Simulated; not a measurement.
## CoMo under changes of volume

One of the cells (13.420 Å³/atom); the others are scaled copies at fixed shape and fractional positions:

```
CELL_PARAMETERS angstrom
2.71278 0.00000 0.00000
-1.35639 2.34933 0.00000
0.00000 0.00000 4.21132
ATOMIC_POSITIONS crystal
Mo 0.33333 0.66667 0.00000
Co 0.66667 0.33333 0.50000
```

The cell comes from a database or a generator and needn't be the stable form of this composition.

* Program: an electronic-structure code
* Functional: PBEsol
* Potentials or basis: built-in PAW
* Cutoff: 420 eV (not typed: the program's choice for these potentials)
* k mesh: 11 × 11 × 7
* Occupations: fermi-dirac, width 0.05 eV
* Spin: collinear spin, ferromagnetic start
* Starting moments: [1.0, 2.0] μB

```csv
volume (Å³/atom),energy over the lowest point (meV/atom),pressure (GPa),moment (μB per cell)
12.630,1.01,3.1,0.32
12.894,0.00,-2.1,0.45
13.157,?,?,?
13.420,22.10,-11.3,0.55
13.683,43.78,-15.2,0.58
13.946,71.59,-18.7,0.60
```

Q: What does the run at 13.157 Å³/atom give?

A: Energy over the lowest point 7.26 meV/atom; pressure -6.9 GPa; moment 0.51 μB per cell.

Worked out: A Birch-Murnaghan fit of order 3 (a polynomial in V^(-2/3)) to the other rows has its minimum at 12.79 Å³/atom with B0 = V·E''(V) = 255 GPa and B' = 3.8 at fixed shape and positions, which overstates the stiffness. It gives 7.29 meV/atom at 13.157 Å³/atom, against the run's 7.26, and -dE/dV = -6.8 GPa, against -6.9. A parabola through the other rows of the moment, of slope 0.243 μB per Å³/atom there, gives 0.51 μB, against the run's 0.51.

Energies are extrapolated to zero smearing.

Caveats: the PAW data sets come from PBE, with cores solved anew for the run's functional, which leaves a small shift of forces and pressure.

Cost: 6 timed runs behind this (PBEsol single point; inputs of 2 atoms) took 10 to 23 s of wall time each (median 17 s), on one thread of Intel Xeon at 2.3 GHz. Launch command: `dft run input.yaml --threads 1 --pin off --max-ram 3584MiB --backend cpu --events-out ev --progress --plain --runs-dir out`. The hosts were shared, and the program was a development build.
